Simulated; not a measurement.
The system is CaCu2P2.

```
Cu Ca P
1.0
    -2.00325    2.00325    4.83649
     2.00325   -2.00325    4.83649
     2.00325    2.00325   -4.83649
Cu Ca P
2 1 2
Direct
  0.25000 0.75000 0.50000
  0.75000 0.25000 0.50000
  0.00000 0.00000 0.00000
  0.38122 0.38122 0.00000
  0.61878 0.61878 0.00000
```

The cell comes from a database or a generator and needn't be the stable form of this composition.

```yaml
Program: an electronic-structure code
Task: relaxation of cell and atoms
Functional: r2SCAN
Potentials_or_basis: built-in PAW
Cutoff: "500 eV (not typed: the program's choice for these potentials)"
k_mesh: 9 × 9 × 9
Occupations: fermi-dirac, width 0.05 eV
Spin: no spin polarisation
Hubbard_terms: Cu d U = 4 eV
```

At the start: volume 15.53 Å³/atom.

Question: How do energy, volume and symmetry change on relaxing?

Answer: It ends after 6 steps and the volume is 15.71 Å³/atom (+1.2 %); space group I4/mmm (No. 139, to 0.05 Å).

Step by step:
```tsv
step	energy change (eV)	largest force (eV/Å)	volume (Å³)
1	0.0000	0.3934	77.64
2	-0.0082	0.2161	78.15
3	-0.0111	0.0010	78.54
4	-0.0115	0.0010	78.54
5	-0.0115	0.0012	78.57
6	-0.0115	0.0012	78.57
```

Final structure:
```
Cu Ca P
1.0
    -2.01004    2.01004    4.86177
     2.01004   -2.01004    4.86177
     2.01004    2.01004   -4.86177
Cu Ca P
2 1 2
Direct
  0.25000 0.75000 0.50000
  0.75000 0.25000 0.50000
  0.00000 0.00000 0.00000
  0.38329 0.38329 0.00000
  0.61671 0.61671 0.00000
```

Caveat: the plane-wave basis is chosen anew once the cell has moved, so the energies of steps on either side of that aren't comparable; U without spin polarisation on a metal has little footing; the PAW data sets come from PBE, with cores solved anew for the run's functional, which leaves a small shift of forces and pressure; the U is typed as a test and isn't derived for this compound.

The r2SCAN+U cell relaxation behind this (5 atoms in its input) took 2 min (wall time) on 2 threads of Arm Neoverse V1, with a peak memory of 1.1 GiB. Command: `dft run input.yaml --threads 2 --pin off --max-ram 5632MiB --backend cpu --events-out ev --progress --plain --runs-dir out`. The host was shared, so the time is rough. The program was a development build.
